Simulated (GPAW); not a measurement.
A run of GPAW 26.7.0 is set up as follows.

run.py

```python
from ase import Atoms
from ase.calculators.mixing import SumCalculator
from ase.filters import FrechetCellFilter
from ase.io import write
from ase.optimize import BFGS
from dftd3.ase import DFTD3
from gpaw import GPAW, PW, setup_paths

setup_paths.insert(0, '.')

atoms = Atoms(['Ge', 'Ge', 'Ge', 'Ga'],
              cell=[[0.0, 3.387167, 3.387167],
                    [3.387167, 0.0, 3.387167],
                    [3.387167, 3.387167, 0.0]],
              scaled_positions=[[0.5, 0.5, 0.5],
                                [0.75, 0.75, 0.75],
                                [0.25, 0.25, 0.25],
                                [0.0, 0.0, 0.0]],
              pbc=True)

calc = GPAW(mode=PW(600),
            xc='PBEsol',
            kpts={'size': (7, 7, 7), 'gamma': True},
            occupations={'name': 'fermi-dirac', 'width': 0.05},
            nbands=18,
            convergence={'density': 1e-05, 'forces': 0.0001},
            maxiter=150,
            txt='gpaw.txt')
atoms.calc = SumCalculator([calc, DFTD3(method='pbesol', damping='d3zero')])
opt = BFGS(FrechetCellFilter(atoms), trajectory='relax.traj', logfile='-')
done = opt.run(fmax=0.02, steps=60)
calc.write('gs.gpw')
write('result.traj', atoms)
print('Converged:', done)
print('Cell:', atoms.cell.cellpar().round(4))
print('Volume:', round(atoms.get_volume(), 4))
print(atoms.get_scaled_positions().round(5))
```

Potentials or basis: PAW data sets generated in the run's folder for this functional, pw.

Launch:

```console
$ gpaw-setup -f PBEsol Ga Ge
$ OMP_NUM_THREADS=1 python run.py
```

(1) Estimate the relaxed cell.

(2) Predict the space group after relaxing (to 0.05 Å).

(3) What does it give for the band gap on the k mesh?

(4) What does it give for the dispersion energy per atom?

## Answers

(1) a = 4.660 Å, b = 4.660 Å, c = 4.660 Å, α = 60.00°, β = 60.00°, γ = 60.00°.

(2) Fm-3m (No. 225).

(3) none (metal or under the smearing width).

(4) -0.157 eV.

Caveat: the real-space grid changes only in steps as the cell moves.

Timing: the PBEsol+D3 cell relaxation behind this (4 atoms in its input) took 2 min on one thread of Arm Neoverse N1. The host was shared with other jobs, which can slow a run.
